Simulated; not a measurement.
# BeBH (singlet): correlated methods under varied settings at angle Be2–B1–H3 = 104.1°, part 2 of 2

Gaussian basis; the settings change from run to run.

**9. CCSD/def2-TZVP**

in.yaml

```yaml
crystal:
  periodic: [false, false, false]
  atoms:
    - {symbol: B, position_ang: [0.000000, -0.280393, 0.767169]}
    - {symbol: Be, position_ang: [0.000000, 0.250640, -1.074202]}
    - {symbol: H, position_ang: [0.000000, 0.766426, 1.376115]}
basis:
  gaussian: {orbitals: def2-TZVP}
magnetization: {spin_polarized: true, initial_magnetization: 0}
hamiltonian: {xc: {name: PBE}}
correlation: {method: ccsd, electrons: outside_noble_gas}
scf: {omitted_lower_state_checks: [cluster_reference]}
```

Run with:

```console
$ dft run in.yaml --threads 1 --pin off --events-out ev --progress --plain --max-ram 2393MiB
```

Output:

```text
Functional definition: PBE
  name "PBE"
  cite "Perdew, Burke & Ernzerhof, Phys. Rev. Lett. 77, 3865 (1996) doi:10.1103/PhysRevLett.77.3865"
  parent pbe
  parameter kappa = 0.804
  parameter beta = 0.06672455060314922
  exchange = pbe_x(kappa = kappa, mu = beta*pi^2/3)
  correlation = pbe_c(beta = beta)
these checks for a lower state are left out or cut short: cluster_reference
400 factors; integrals over basis functions are off by at most 9.6e-4 eV
mean field evaluation 1: about -1078.2502 eV, gradient 2.6e1 eV
mean field evaluation 2: about -1078.2475 eV, gradient 2.6e1 eV
mean field evaluation 4: about -1083.4664 eV, gradient 1.5e1 eV
mean field evaluation 8: about -1086.2514 eV, gradient 7.4e-1 eV
mean field evaluation 16: about -1086.2577 eV, gradient 3.6e-4 eV
mean field evaluation 32: about -1086.4531 eV, gradient 1.6e-5 eV
mean field evaluation 64: about -1086.4531 eV, gradient 1.3e-3 eV
mean field evaluation 96: about -1085.9602 eV, gradient 5.6e-1 eV
mean field evaluation 128: about -1086.4374 eV, gradient 2.3e-1 eV
mean field evaluation 160: about -1085.9012 eV, gradient 9.1e-2 eV
mean field evaluation 192: about -1050.0948 eV, gradient 2.8e1 eV
mean field -1086.45314871 eV, -39.9264167908 hartree, gradient 2.9e-6 eV, S^2 0.661817; 10 other end points of the search recorded, 0 dependent functions left out
2 core orbitals not correlated: weight in the atoms' cores, before any rotation towards them, 1.000 or more for the frozen orbitals, at most 0.000 for the correlated occupied ones
reference -1081.18736734 eV, -39.7329028946 hartree; 3, 3 occupied and 51, 51 virtual orbitals, 400 factors
second order -2.78012471 eV of doubles, -0.26023187 eV of singles
cycle   1  -3.39118661 eV  change   -3.5e-1 eV  update   6.2e-2
cycle   2  -3.55808051 eV  change   -1.7e-1 eV  update   2.8e-2
cycle   3  -3.60751835 eV  change   -4.9e-2 eV  update   1.5e-2
cycle   4  -3.61748808 eV  change   -1.0e-2 eV  update   1.0e-2
cycle   5  -3.62253610 eV  change   -5.0e-3 eV  update   8.6e-3
cycle   6  -3.62764962 eV  change   -5.1e-3 eV  update   7.1e-3
cycle   7  -3.63567272 eV  change   -8.0e-3 eV  update   5.4e-3
cycle   8  -3.63977292 eV  change   -4.1e-3 eV  update   3.4e-3
cycle   9  -3.64067112 eV  change   -9.0e-4 eV  update   1.6e-3
cycle  10  -3.64156171 eV  change   -8.9e-4 eV  update   7.6e-4
cycle  11  -3.64189329 eV  change   -3.3e-4 eV  update   3.3e-4
cycle  12  -3.64174712 eV  change    1.5e-4 eV  update   1.4e-4
cycle  13  -3.64174382 eV  change    3.3e-6 eV  update   6.1e-5
cycle  14  -3.64174730 eV  change   -3.5e-6 eV  update   3.3e-5
cycle  15  -3.64175032 eV  change   -3.0e-6 eV  update   1.9e-5
cycle  16  -3.64174852 eV  change    1.8e-6 eV  update   1.1e-5
cycle  17  -3.64174603 eV  change    2.5e-6 eV  update   5.4e-6
WARN: the results are in doubt because among natural orbitals full CI differs from the method by -0.085 eV
Total energy: -1084.82911337 eV, -39.8667345929 hartree
In doubt: among natural orbitals full CI differs from the method by -0.085 eV
Checks for a lower state left out: cluster_reference
```

It took 10 s on 1 thread of Arm Neoverse V1, shared host.

From the report: ⟨S²⟩ of the determinant 0.662 (pure singlet: 0.00); correlation -3.6417 eV; T1 0.026; largest double amplitude 0.11. The determinant is far from a pure spin state, so its energy mixes those of several spin states (harmless only where they are near-degenerate, as at dissociation). The orbitals are Kohn-Sham ones, so correlation energy and T1 don't compare with those on Hartree-Fock orbitals. The program marks this result as in doubt; its last lines say why.

**10. BCCD(T) on UHF/pcseg-2**

in.yaml

```yaml
crystal:
  periodic: [false, false, false]
  atoms:
    - {symbol: B, position_ang: [0.000000, -0.280393, 0.767169]}
    - {symbol: Be, position_ang: [0.000000, 0.250640, -1.074202]}
    - {symbol: H, position_ang: [0.000000, 0.766426, 1.376115]}
basis:
  gaussian: {orbitals: pcseg-2}
magnetization: {spin_polarized: true, initial_magnetization: 0}
correlation: {method: bccd_t, electrons: valence}
accuracy: high
```

Same command.

Output:

```text
Functional definition: HF
  name "HF"
  cite "Fock, Z. Phys. 61, 126 (1930) doi:10.1007/BF01340294"
  parent pbe
  exchange = exact_x
  correlation = 0
1022 factors; integrals over basis functions are off by at most 3.1e-9 eV
mean field evaluation 1: about -1079.5973 eV, gradient 6.5e0 eV
mean field evaluation 2: about -1079.6041 eV, gradient 6.5e0 eV
mean field evaluation 4: about -1080.2433 eV, gradient 1.0e0 eV
mean field evaluation 8: about -1080.2756 eV, gradient 2.0e-3 eV
mean field evaluation 16: about -1080.2756 eV, gradient 5.5e-4 eV
mean field evaluation 32: about -1081.4903 eV, gradient 1.8e0 eV
mean field evaluation 64: about -1080.2756 eV, gradient 9.9e-6 eV
mean field evaluation 96: about -1081.6006 eV, gradient 6.0e-1 eV
mean field evaluation 128: about -1080.7860 eV, gradient 5.8e0 eV
mean field evaluation 160: about -1080.3851 eV, gradient 2.7e-1 eV
mean field evaluation 192: about -1080.0161 eV, gradient 5.5e-1 eV
mean field evaluation 224: about -1079.2751 eV, gradient 2.0e-2 eV
mean field evaluation 256: about -1081.4711 eV, gradient 1.8e0 eV
mean field evaluation 288: about -1078.6768 eV, gradient 6.4e-3 eV
mean field evaluation 320: about -1080.5186 eV, gradient 1.7e-3 eV
mean field evaluation 352: about -1080.5185 eV, gradient 3.0e-2 eV
mean field evaluation 384: about -1080.5185 eV, gradient 3.6e-2 eV
mean field evaluation 416: about -1078.3311 eV, gradient 1.0e0 eV
mean field evaluation 448: about -1078.7545 eV, gradient 3.0e0 eV
mean field evaluation 480: about -1080.2688 eV, gradient 1.5e-1 eV
mean field evaluation 512: about -1081.6360 eV, gradient 1.5e-3 eV
mean field evaluation 544: about -1080.3540 eV, gradient 2.3e-1 eV
mean field -1081.63602012 eV, -39.7493905803 hartree, gradient 2.1e-8 eV, S^2 0.943159; 17 other end points of the search recorded, 0 dependent functions left out
determinant -1081.63602012 eV, -39.7493905803 hartree, with singles and doubles -1084.78735905 eV, -39.8652001497 hartree
determinant -1080.51861364 eV, -39.7083266494 hartree, with singles and doubles -1083.94546455 eV, -39.8342610976 hartree
determinant -1080.04680709 eV, -39.6909880784 hartree, with singles and doubles -1083.63162961 eV, -39.8227278764 hartree
determinant -1079.57268801 eV, -39.6735645237 hartree, with singles and doubles -1083.77607649 eV, -39.8280362014 hartree
determinant -1079.27514476 eV, -39.6626300110 hartree, with singles and doubles -1082.70507801 eV, -39.7886777331 hartree
determinant -1078.93341872 eV, -39.6500718108 hartree, with singles and doubles -1082.32924563 eV, -39.7748661477 hartree
determinant -1078.67679298 eV, -39.6406409887 hartree, with singles and doubles -1081.54728391 eV, -39.7461295847 hartree
1 core orbitals not correlated: weight in the atoms' cores, before any rotation towards them, 1.000 or more for the frozen orbitals, at most 0.000 for the correlated occupied ones
reference -1081.63602012 eV, -39.7493905803 hartree; 4, 4 occupied and 54, 54 virtual orbitals, 1022 factors
second order -2.41662423 eV of doubles, -0.00000000 eV of singles
cycle   1  -3.09250988 eV  change   -2.4e-1 eV  update   2.5e-2
cycle   2  -3.10005978 eV  change   -7.5e-3 eV  update   1.2e-2
cycle   3  -3.10430278 eV  change   -4.2e-3 eV  update   9.4e-3
cycle   4  -3.11317294 eV  change   -8.9e-3 eV  update   7.8e-3
cycle   5  -3.12132683 eV  change   -8.2e-3 eV  update   6.1e-3
cycle   6  -3.13014174 eV  change   -8.8e-3 eV  update   4.5e-3
cycle   7  -3.13268899 eV  change   -2.5e-3 eV  update   3.3e-3
cycle   8  -3.12950702 eV  change    3.2e-3 eV  update   2.3e-3
cycle   9  -3.13001356 eV  change   -5.1e-4 eV  update   1.1e-3
cycle  10  -3.12960878 eV  change    4.0e-4 eV  update   7.7e-4
cycle  11  -3.12884943 eV  change    7.6e-4 eV  update   4.0e-4
cycle  12  -3.12899952 eV  change   -1.5e-4 eV  update   2.1e-4
cycle  13  -3.12916115 eV  change   -1.6e-4 eV  update   1.3e-4
cycle  14  -3.12926593 eV  change   -1.0e-4 eV  update   7.0e-5
cycle  15  -3.12933133 eV  change   -6.5e-5 eV  update   3.6e-5
cycle  16  -3.12938747 eV  change   -5.6e-5 eV  update   1.8e-5
cycle  17  -3.12936344 eV  change    2.4e-5 eV  update   1.4e-5
cycle  18  -3.12936904 eV  change   -5.6e-6 eV  update   7.2e-6
cycle  19  -3.12936887 eV  change    1.6e-7 eV  update   4.2e-6
cycle  20  -3.12936871 eV  change    1.6e-7 eV  update   2.3e-6
cycle  21  -3.12936826 eV  change    4.5e-7 eV  update   1.3e-6
cycle  22  -3.12936842 eV  change   -1.5e-7 eV  update   8.0e-7
cycle  23  -3.12936889 eV  change   -4.8e-7 eV  update   4.8e-7
cycle  24  -3.12936915 eV  change   -2.6e-7 eV  update   3.0e-7
cycle  25  -3.12936911 eV  change    3.5e-8 eV  update   2.0e-7
cycle  26  -3.12936910 eV  change    1.1e-8 eV  update   1.3e-7
cycle  27  -3.12936915 eV  change   -4.6e-8 eV  update   7.4e-8
cycle  28  -3.12936916 eV  change   -1.1e-8 eV  update   6.3e-8
cycle  29  -3.12936913 eV  change    2.5e-8 eV  update   4.4e-8
cycle  30  -3.12936927 eV  change   -1.4e-7 eV  update   1.5e-7
cycle  31  -3.12936930 eV  change   -2.5e-8 eV  update   9.4e-8
cycle  32  -3.12936928 eV  change    1.5e-8 eV  update   3.9e-8
cycle  33  -3.12936928 eV  change    4.2e-9 eV  update   2.6e-8
cycle  34  -3.12936929 eV  change   -1.2e-8 eV  update   1.9e-8
cycle  35  -3.12936930 eV  change   -1.2e-8 eV  update   1.3e-8
cycle  36  -3.12936931 eV  change   -1.1e-8 eV  update   9.0e-9
cycle  37  -3.12936932 eV  change   -6.7e-9 eV  update   5.5e-9
cycle  38  -3.12936932 eV  change   -4.7e-9 eV  update   2.8e-9
cycle  39  -3.12936932 eV  change   5.9e-10 eV  update   1.3e-9
cycle  40  -3.12936932 eV  change   3.5e-10 eV  update  5.8e-10
perturbative correction -0.15558640 eV, -0.0057176947 hartree
Total energy: -1084.92097585 eV, -39.8701104765 hartree
```

Wall time 13 s (1 thread of Arm Neoverse V1, shared host); peak memory 0.38 GiB.

From the report: ⟨S²⟩ of the determinant 0.943 (pure singlet: 0.00); correlation -3.2850 eV; largest double amplitude 0.11. The determinant is far from a pure spin state, so its energy mixes those of several spin states (harmless only where they are near-degenerate, as at dissociation).

**11. The runs in one table**

Where basis and cores are those of an earlier FCI/6-31G run (-1083.2437 eV), and the state is the same kind, the miss against it is given. † marks a result that the program doubts.

```
                             level         correlated  functions  energy (eV)  from FCI (meV)    time
                 CCSD on RHF/6-31G                all         20   -1083.1032                  0.27 s
      CISD/STO-3G (relativity set)  outside noble gas         11   -1068.0845                  0.09 s
              NEVPT2(2,10)/6-31G †  outside noble gas         20   -1082.6249           618.8   2.8 s
                 BCCD on UHF/6-31G  outside noble gas         20   -1083.0467           197.0   0.6 s
            BCCD on UHF/def2-mTZVP                all         33   -1084.8699                   4.1 s
                 CASSCF(2,3)/6-31G                            20   -1081.3210          1922.7  0.21 s
               BCCD on RHF/cc-pVDZ                all         33   -1084.4763                  0.93 s
CCSD/def2-TZVP (on PBE orbitals) †  outside noble gas         56   -1084.8291                    10 s
            BCCD(T) on UHF/pcseg-2            valence         59   -1084.9210                    13 s
```

**12. What came out**

What follows sums up all 2 parts.

| quantity | value |
| --- | --- |
| runs | 9 |
| quickest | CISD/STO-3G (relativity set), 0.09 s |
| slowest | BCCD(T) on UHF/pcseg-2, 13 s |

What this shows: Total energies in different bases, with other cores or another treatment of relativity can't be set against each other. BCCD(T) on UHF/pcseg-2 took 144 times as long as CISD/STO-3G (relativity set); the jobs differ in more than the method. Among the correlated runs with a miss given, it spans +197 to +619 meV. Hartree-Fock, CASSCF and CASCI lack dynamic correlation by design.
